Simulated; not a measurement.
# Si2Ni: nanowires, part 2 of 3

The question, for Si2Ni: the energy, period and gap of thin wires. The parent is relaxed first.

DFT PBEsol, scalar-relativistic, plane waves, PAW. The steps go on from the part before.

## (4) Changing settings: mp_grid.grid [21, 21, 21]

File input.yaml:

```yaml
crystal:
  lattice:
    - [0.0, 2.703, 2.703]
    - [2.703, 0.0, 2.703]
    - [2.703, 2.703, 0.0]
  atoms:
    - { symbol: Si, position: [0.25, 0.25, 0.25] }
    - { symbol: Si, position: [0.75, 0.75, 0.75] }
    - { symbol: Ni, position: [0.0, 0.0, 0.0] }
basis:
  ecutwfc: 420
kpoints:
  mp_grid: { grid: [21, 21, 21] }
hamiltonian:
  xc: pbesol
scf:
  occupations: { method: gaussian, width: 0.1 }
output:
  forces: true
  eigenvalues: true
  stress: true
relax:
  adjacent_minimum: "off"
  f_tol: 0.005
  max_steps: 80
  cell: { stress_tol: 0.05 }
```

The run is started by

```sh
$ dft run input.yaml --threads 4 --pin off --max-ram 11264MiB --backend cpu --events-out ev --progress --plain --runs-dir out
```

The program printed (excerpt; [...] marks lines left out):

```text
Warning: RAYON_NUM_THREADS=4 ignored (pool sized by the plan → 4); use --threads N
[...]
Pseudopotentials: kind: paw
Pseudopotential: Si, paw, valence charge 4, recommended cutoff 420 eV (normal), Si.paw
Pseudopotential: Ni, paw, valence charge 18, recommended cutoff 420 eV (normal), Ni.paw
Functional definition: PBEsol
[...]
Crystal: 3 atoms, lattice volume = 39.497 Å³
[...]
  cell:  # Å, volume = 39.1522 Å³
    - [8.757670681539295e-35, 2.6951021885314828, 2.6951021885314828]
    - [2.6951021885314828, 2.680046266521059e-34, 2.6951021885314828]
    - [2.6951021885314828, 2.6951021885314828, 7.852047917880116e-35]
  atoms:
    - { symbol: Si, position: [0.25, 0.25, 0.25] }
    - { symbol: Si, position: [0.7500000000000001, 0.7500000000000001, 0.7500000000000001] }
    - { symbol: Ni, position: [1.3112268139891311e-35, -1.2370064282916346e-36, -9.648650140674739e-36] }
```

Wall time 23 s (4 threads of AMD EPYC 7R43 (Zen 3), shared host); peak memory 0.54 GiB.

```tsv
run	ending	energy change	pressure (GPa)	gap (eV)	force (eV/Å)	cycles	time
step 3	converged	0	0.0	0.00	0.00	-	9.8 s
variant	converged	0.0 meV/atom	0.0	0.00	0.00	-	23 s
```

Changing the k-point mesh leaves the energy as it was (0.0 meV/atom).

## (5) The [001] wire, 24 host atoms a period

The wire is cut from the relaxed crystal, periodic along c with vacuum across. Atoms and period relax; energies count from the bulk, -2349.7717 eV an atom.

The cell holds 16 Si, 8 Ni: a = 17.100 Å, b = 17.400 Å, c = 5.391 Å, α = 90.00°, β = 90.00°, γ = 90.00°.

## (6) The relaxation run

Pressure and volume refer to the whole cell with its vacuum; only the period along c may change.

File input.yaml:

```yaml
crystal:
  lattice:
    - [17.1, 0.0, 0.0]
    - [0.0, 17.4, 0.0]
    - [0.0, 0.0, 5.3913419787]
  atoms:
    - { symbol: Si, position: [0.2635376325, 0.5, 0.75] }
    - { symbol: Si, position: [0.5788207892, 0.5, 0.75] }
    - { symbol: Si, position: [0.5788207892, 0.3450763799, 0.75] }
    - { symbol: Si, position: [0.5788207892, 0.6549236201, 0.75] }
    - { symbol: Ni, position: [0.5, 0.2676145699, 0.0] }
    - { symbol: Ni, position: [0.5, 0.57746181, 0.0] }
    - { symbol: Si, position: [0.5788207892, 0.3450763799, 0.25] }
    - { symbol: Si, position: [0.5788207892, 0.6549236201, 0.25] }
    - { symbol: Si, position: [0.2635376325, 0.5, 0.25] }
    - { symbol: Si, position: [0.5788207892, 0.5, 0.25] }
    - { symbol: Ni, position: [0.5, 0.42253819, 0.5] }
    - { symbol: Ni, position: [0.5, 0.7323854301, 0.5] }
    - { symbol: Si, position: [0.4211792108, 0.5, 0.25] }
    - { symbol: Si, position: [0.7364623675, 0.5, 0.25] }
    - { symbol: Si, position: [0.4211792108, 0.3450763799, 0.25] }
    - { symbol: Si, position: [0.4211792108, 0.6549236201, 0.25] }
    - { symbol: Ni, position: [0.3423584217, 0.57746181, 0.5] }
    - { symbol: Ni, position: [0.6576415783, 0.57746181, 0.5] }
    - { symbol: Si, position: [0.4211792108, 0.3450763799, 0.75] }
    - { symbol: Si, position: [0.4211792108, 0.6549236201, 0.75] }
    - { symbol: Si, position: [0.4211792108, 0.5, 0.75] }
    - { symbol: Si, position: [0.7364623675, 0.5, 0.75] }
    - { symbol: Ni, position: [0.3423584217, 0.42253819, 0.0] }
    - { symbol: Ni, position: [0.6576415783, 0.42253819, 0.0] }
basis:
  ecutwfc: 420
kpoints:
  mp_grid: { grid: [1, 1, 10] }
hamiltonian:
  xc: pbesol
scf:
  occupations: { method: gaussian, width: 0.05 }
output:
  forces: true
  stress: true
  eigenvalues: true
  populations: true
  write_density: true
  write_potential: true
  elf: true
  volumetric_format: npy
relax:
  adjacent_minimum: "off"
  f_tol: 0.02
  max_steps: 45
  cell: { fix: [a, b, alpha, beta, gamma], stress_tol: 0.03 }
```

The run is started by

```sh
$ dft run input.yaml --threads 4 --pin off --max-ram 11264MiB --backend cpu --events-out ev --progress --plain --runs-dir out
```

The program printed (excerpt; [...] marks lines left out):

```text
Warning: RAYON_NUM_THREADS=4 ignored (pool sized by the plan → 4); use --threads N
[...]
[... 4 set-up lines as earlier in the session ...]
[...]
Crystal: 24 atoms, lattice volume = 1604.140 Å³
[...]
relax step   7: F+E_penalty+E_count = -56378.89442846 eV  Δ(F+E_penalty+E_count) = -2.717e-4 eV  max|allowed force component| = 8.827e-3 eV/Å  Δτ_max = 0.0041 Å  P = +0.006 GPa  Ω = 1511.024 Å³  energy of the carried Pulay correction = +5.202e-3 eV  fix = [a, b, alpha, beta, gamma]  [...]
relax step   8: F+E_penalty+E_count = -56378.89038765 eV  Δ(F+E_penalty+E_count) = +4.041e-3 eV  max|allowed force component| = 8.987e-3 eV/Å  Δτ_max = 0.0000 Å  P = +0.004 GPa  Ω = 1511.024 Å³  fix = [a, b, alpha, beta, gamma]  reactions: a +0.012, b +0.002 GPa  stress off target by [...]
```

[end of part 2 of 3]
